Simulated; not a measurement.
# C4H9Cl3Sn: a spread of methods and bases, part 2 of 2

Gaussian basis; the settings change from run to run. The steps go on from the part before.

## (7) rPW86-PBE/def2-TZVPD

This run has charge -1, multiplicity 2, the search for lower states set to off.

in.yaml reads:

```yaml
crystal:
  periodic: [false, false, false]
  atoms:
    - {symbol: C, position_ang: [-0.235731, -1.920508, 0.950283]}
    - {symbol: C, position_ang: [-0.117516, -0.754838, -0.025068]}
    - {symbol: C, position_ang: [-1.490568, -0.229935, -0.416051]}
    - {symbol: C, position_ang: [0.750936, 0.334222, 0.593502]}
    - {symbol: Sn, position_ang: [1.129122, 1.971816, -0.719255]}
    - {symbol: Cl, position_ang: [3.161771, 2.986224, -0.277976]}
    - {symbol: Cl, position_ang: [-0.457475, 3.652885, -0.612637]}
    - {symbol: Cl, position_ang: [1.206776, 1.291285, -2.932234]}
    - {symbol: H, position_ang: [-0.822895, -2.731615, 0.513145]}
    - {symbol: H, position_ang: [0.745171, -2.320345, 1.217368]}
    - {symbol: H, position_ang: [-0.734127, -1.605698, 1.872035]}
    - {symbol: H, position_ang: [0.380294, -1.119900, -0.931035]}
    - {symbol: H, position_ang: [-2.010396, 0.187967, 0.451242]}
    - {symbol: H, position_ang: [-1.433793, 0.552457, -1.179092]}
    - {symbol: H, position_ang: [-2.109787, -1.031265, -0.824130]}
    - {symbol: H, position_ang: [0.280947, 0.771485, 1.479411]}
    - {symbol: H, position_ang: [1.738470, -0.034740, 0.880691]}
basis:
  gaussian: {orbitals: def2-TZVPD}
total_charge: -1
magnetization: {spin_polarized: true, initial_magnetization: 1}
hamiltonian: {xc: {name: rPW86-PBE}}
scf: {lower_state_search: off}
```

Started as:

```
dft run in.yaml --threads 5 --pin off --events-out ev --progress --plain --max-ram 66560MiB --backend cuda --devices 0, --max-vram 37GiB
```

The program printed (excerpt; [...] marks lines left out):

```text
Functional definition: rPW86-PBE
  name "rPW86-PBE"
  cite "Murray, Lee & Langreth, J. Chem. Theory Comput. 5, 2754 (2009) doi:10.1021/ct900365q"
  cite "Perdew, Burke & Ernzerhof, Phys. Rev. Lett. 77, 3865 (1996) doi:10.1103/PhysRevLett.77.3865"
  parent pbe
[...]
2399 factors; their error is unknown
[...]
mean field -47748.87651858 eV, -1754.7388467069 hartree, gradient 3.7e-6 eV, S^2 0.750899; 0 other end points of the search recorded, 0 dependent functions left out
reference -47748.87668611 eV, -1754.7388528635 hartree; 54, 53 occupied and 369, 370 virtual orbitals, 2399 factors
Total energy: -47748.87668611 eV, -1754.7388528635 hartree
Checks for a lower state left out: stability, starts, cluster_reference, orbital_swaps, neighbouring_geometries, increment
```

Wall time 9 s (1 × H100 (card shared with other runs) with 5 threads of AMD EPYC 7R13, shared host); peak host memory 1.1 GiB.

⟨S²⟩ 0.751.

## (8) r2SCAN50/x2c-TZVPPall

Options: multiplicity 3, atoms shaken by 0.15 Å, a point charge of 0.50 e beside it, D4 dispersion.

in.yaml reads:

```yaml
crystal:
  periodic: [false, false, false]
  atoms:
    - {symbol: C, position_ang: [-0.156143, -2.061067, 0.758353]}
    - {symbol: C, position_ang: [-0.054718, -0.896751, -0.355256]}
    - {symbol: C, position_ang: [-1.682188, -0.172865, -0.471209]}
    - {symbol: C, position_ang: [0.721185, 0.188103, 0.456233]}
    - {symbol: Sn, position_ang: [1.107403, 1.939568, -0.765805]}
    - {symbol: Cl, position_ang: [3.245772, 2.870812, -0.180141]}
    - {symbol: Cl, position_ang: [-0.417433, 3.430659, -0.442935]}
    - {symbol: Cl, position_ang: [1.073536, 1.191711, -2.996642]}
    - {symbol: H, position_ang: [-0.976392, -2.474889, 0.707111]}
    - {symbol: H, position_ang: [0.926233, -2.086903, 1.252752]}
    - {symbol: H, position_ang: [-0.658394, -1.470806, 1.617556]}
    - {symbol: H, position_ang: [0.433829, -1.318037, -0.763395]}
    - {symbol: H, position_ang: [-1.895882, 0.018720, 0.244851]}
    - {symbol: H, position_ang: [-1.327796, 0.557973, -1.242338]}
    - {symbol: H, position_ang: [-2.124161, -1.210580, -0.700774]}
    - {symbol: H, position_ang: [0.422877, 0.579698, 1.476077]}
    - {symbol: H, position_ang: [1.775216, -0.155312, 0.758538]}
basis:
  gaussian: {orbitals: x2c-TZVPPall, point_charges: [{charge: 0.50, position_ang: [6.035, -0.513, 0.138]}]}
magnetization: {spin_polarized: true, initial_magnetization: 2}
hamiltonian: {xc: {name: r2SCAN50}, dispersion: d4}
output: {forces: true}
```

Launched as before.

The program printed (excerpt; [...] marks lines left out):

```text
Functional definition: r2SCAN50
  name "r2SCAN50"
  cite "Bursch, Neugebauer, Ehlert & Grimme, J. Chem. Phys. 156, 134105 (2022) doi:10.1063/5.0086040"
  cite "Furness, Kaplan, Ning, Perdew & Sun, J. Phys. Chem. Lett. 11, 8208 (2020) doi:10.1021/acs.jpclett.0c02405"
  cite "Furness, Kaplan, Ning, Perdew & Sun, J. Phys. Chem. Lett. 11, 9248 (2020) doi:10.1021/acs.jpclett.0c03077"
  parent r2scan
[...]
3139 factors; their error is unknown
[...]
mean field -210038.87059569 eV, -7718.7861249316 hartree, gradient 7.3e-5 eV, S^2 2.018356; 0 other end points of the search recorded, 0 dependent functions left out
[...]
reference -210038.87060498 eV, -7718.7861252730 hartree; 68, 66 occupied and 368, 370 virtual orbitals, 3139 factors
Total energy: -210039.07436813 eV, -7718.7936134306 hartree
Relativity: scalar
[...]
Atom 7 at     1.073536     1.191711    -2.996642 Å, force    -0.457262    -0.820311    -1.216164 eV/Å
Atom 8 at    -0.976392    -2.474889     0.707111 Å, force    -7.015458    -6.715157    -1.640202 eV/Å
Atom 9 at     0.926233    -2.086903     1.252752 Å, force    -2.924206    -1.926350    -1.488677 eV/Å
Atom 10 at    -0.658394    -1.470806     1.617556 Å, force     1.160200    -0.296195    -0.463117 eV/Å
Atom 11 at     0.433829    -1.318037    -0.763395 Å, force    18.782014   -15.314572   -19.669203 eV/Å
Atom 12 at    -1.895882     0.018720     0.244851 Å, force    -7.480332     8.136698    27.154706 eV/Å
Atom 13 at    -1.327796     0.557973    -1.242338 Å, force    -2.273565    -0.836748     0.614453 eV/Å
Atom 14 at    -2.124161    -1.210580    -0.700774 Å, force    -0.347484     2.676281    -0.824308 eV/Å
Atom 15 at     0.422877     0.579698     1.476077 Å, force    -0.823473    -0.145169    -1.674674 eV/Å
Atom 16 at     1.775216    -0.155312     0.758538 Å, force    -1.155752     0.706939    -1.240804 eV/Å
Dipole moment:    -1.007512    -1.104264     0.840100 e Å
```

It took 18 s on 1 × H100 (card shared with other runs) with 5 threads of AMD EPYC 7R13, shared host; peak host memory 1.6 GiB.

Largest force 35.544 eV/Å, dipole 8.24 D, ⟨S²⟩ 2.018.

## (9) B97M-V/def2-mTZVPP

Set apart from the defaults: finite nuclei, the search for lower states set to full.

in.yaml reads:

```yaml
crystal:
  periodic: [false, false, false]
  atoms:
    - {symbol: C, position_ang: [-0.235731, -1.920508, 0.950283]}
    - {symbol: C, position_ang: [-0.117516, -0.754838, -0.025068]}
    - {symbol: C, position_ang: [-1.490568, -0.229935, -0.416051]}
    - {symbol: C, position_ang: [0.750936, 0.334222, 0.593502]}
    - {symbol: Sn, position_ang: [1.129122, 1.971816, -0.719255]}
    - {symbol: Cl, position_ang: [3.161771, 2.986224, -0.277976]}
    - {symbol: Cl, position_ang: [-0.457475, 3.652885, -0.612637]}
    - {symbol: Cl, position_ang: [1.206776, 1.291285, -2.932234]}
    - {symbol: H, position_ang: [-0.822895, -2.731615, 0.513145]}
    - {symbol: H, position_ang: [0.745171, -2.320345, 1.217368]}
    - {symbol: H, position_ang: [-0.734127, -1.605698, 1.872035]}
    - {symbol: H, position_ang: [0.380294, -1.119900, -0.931035]}
    - {symbol: H, position_ang: [-2.010396, 0.187967, 0.451242]}
    - {symbol: H, position_ang: [-1.433793, 0.552457, -1.179092]}
    - {symbol: H, position_ang: [-2.109787, -1.031265, -0.824130]}
    - {symbol: H, position_ang: [0.280947, 0.771485, 1.479411]}
    - {symbol: H, position_ang: [1.738470, -0.034740, 0.880691]}
basis:
  gaussian: {orbitals: def2-mTZVPP, nuclear_model: gaussian}
hamiltonian: {xc: {name: B97M-V}}
scf: {lower_state_search: full}
```

Started as:

```
dft run in.yaml --threads 5 --pin off --events-out ev --progress --plain --max-ram 66560MiB --backend cpu
```

The program printed (excerpt; [...] marks lines left out):

```text
Functional definition: B97M-V
  name "B97M-V"
  cite "Mardirossian & Head-Gordon, J. Chem. Phys. 142, 074111 (2015) doi:10.1063/1.4907719"
  cite "Becke, J. Chem. Phys. 107, 8554 (1997) doi:10.1063/1.475007"
  cite "Vydrov & Van Voorhis, J. Chem. Phys. 133, 244103 (2010) doi:10.1063/1.3521275"
  # Of w^i u^j: cxij and so on, Table III.
[...]
  gx(w, u) = cx00 + cx01*u + cx02*u^2 + (cx10 + cx11*u)*w
  gss(w, u) = css00 + css02*u^2 + css10*w + (css32*w^3 + css42*w^4)*u^2
  gos(w, u) = cos00 + cos01*u + cos03*u^3 + cos10*w + cos32*w^3*u^2
[...]
      + integral(e_c_pw_mod_opposite_spin*gos(b97_w_opposite, b97_u_opposite)) + vv10(b, c)
2421 factors; their error is unknown
[...]
mean field -47691.52962280 eV, -1752.6313871579 hartree, gradient 3.5e-5 eV, S^2 0.000000; 0 other end points of the search recorded, 0 dependent functions left out
reference -47691.52969731 eV, -1752.6313898963 hartree; 53, 53 occupied and 185, 185 virtual orbitals, 2421 factors
Total energy: -47691.52969731 eV, -1752.6313898963 hartree
```

It took 13 s on 5 threads of AMD EPYC 7R13, shared host; peak memory 0.64 GiB.

## (10) RPBE/x2c-TZVPPall

in.yaml: that of step 9 with these lines changed.

```diff
@@ -21,4 +21,3 @@
 basis:
-  gaussian: {orbitals: def2-mTZVPP, nuclear_model: gaussian}
-hamiltonian: {xc: {name: B97M-V}}
-scf: {lower_state_search: full}
+  gaussian: {orbitals: x2c-TZVPPall}
+hamiltonian: {xc: {name: RPBE}}
```

Started as:

```
dft run in.yaml --threads 5 --pin off --events-out ev --progress --plain --max-ram 66560MiB --backend cuda --devices 0, --max-vram 37GiB
```

The program printed:

```text
Functional definition: RPBE
  name "RPBE"
  cite "Hammer, Hansen & Nørskov, Phys. Rev. B 59, 7413 (1999) doi:10.1103/PhysRevB.59.7413"
  cite "Perdew, Burke & Ernzerhof, Phys. Rev. Lett. 77, 3865 (1996) doi:10.1103/PhysRevLett.77.3865"
  parameter kappa = 0.804
  parameter beta = 0.06672455060314922
  exchange = rpbe_x(kappa = kappa, mu = beta*pi^2/3)
  correlation = pbe_c(beta = beta)
2710 factors; their error is unknown
mean field evaluation 1: about -210037.3481 eV, gradient 9.1e1 eV
mean field evaluation 2: about -209890.4748 eV, gradient 2.3e2 eV
mean field evaluation 4: about -210057.2840 eV, gradient 1.5e1 eV
mean field evaluation 8: about -210057.7077 eV, gradient 2.3e-1 eV
mean field evaluation 16: about -210057.6606 eV, gradient 1.2e-3 eV
mean field -210057.66057951 eV, -7719.4766441008 hartree, gradient 2.3e-5 eV, S^2 0.000000; 0 other end points of the search recorded, 0 dependent functions left out
reference -210057.66063332 eV, -7719.4766460784 hartree; 67, 67 occupied and 369, 369 virtual orbitals, 2710 factors
Total energy: -210057.66063332 eV, -7719.4766460784 hartree
Relativity: scalar
```

Run time: 9.5 s. Hardware: 1 × H100 (card shared with other runs) with 5 threads of AMD EPYC 7R13, shared host; peak host memory 0.93 GiB.

## (11) The runs in one table

| level | charge | multiplicity | geometry | functions | energy (eV) | time |
| --- | --- | --- | --- | --- | --- | --- |
| PBEsol/def2-TZVP | 0 | 1 | relaxed | 339 | -47599.043 | 10 s |
| SPW92/x2c-TZVPPall | 0 | 3 | relaxed | 436 | -209731.598 | 43 s |
| r2SCAN50/ANO-RCC-VTZP | -1 | 2 | relaxed | 416 | -210047.909 | 1.8 min |
| RPA/def2-TZVP | 0 | 1 | relaxed, point charge | 339 | -47636.432 | 12 s |
| PBE0-DH/def2-TZVPD | 1 | 2 | relaxed, point charge | 423 | -47668.766 | 41 s |
| rPW86-PBE/def2-TZVPD | -1 | 2 | relaxed | 423 | -47748.877 | 9 s |
| r2SCAN50/x2c-TZVPPall | 0 | 3 | shaken, point charge | 436 | -210039.074 | 18 s |
| B97M-V/def2-mTZVPP | 0 | 1 | relaxed | 238 | -47691.530 | 13 s |
| RPBE/x2c-TZVPPall | 0 | 1 | relaxed | 436 | -210057.661 | 9.5 s |

## (12) Summary of results

What follows sums up all 2 parts.

| quantity | value |
| --- | --- |
| runs | 9 |
| quickest | rPW86-PBE/def2-TZVPD, 9 s |
| slowest | r2SCAN50/ANO-RCC-VTZP, 1.8 min |
| spread of total energies, same state and geometry | 162458.6 eV |

**Reading.** Run time spans a factor of 12, from rPW86-PBE/def2-TZVPD to r2SCAN50/ANO-RCC-VTZP. The jobs differ in tasks and options as well as level. The totals spread over 162459 eV; they can't be compared across methods or bases. Some of these runs are scalar-relativistic and others not, which shifts the totals of all-electron atoms past neon by several eV an atom and more; core potentials, where a basis has them, take the core out of the total altogether. At the PBE0-D4/def2-TZVP geometry and in the same state, the sound runs without point charges leave forces up to 0.36 eV/Å (PBEsol/def2-TZVP).
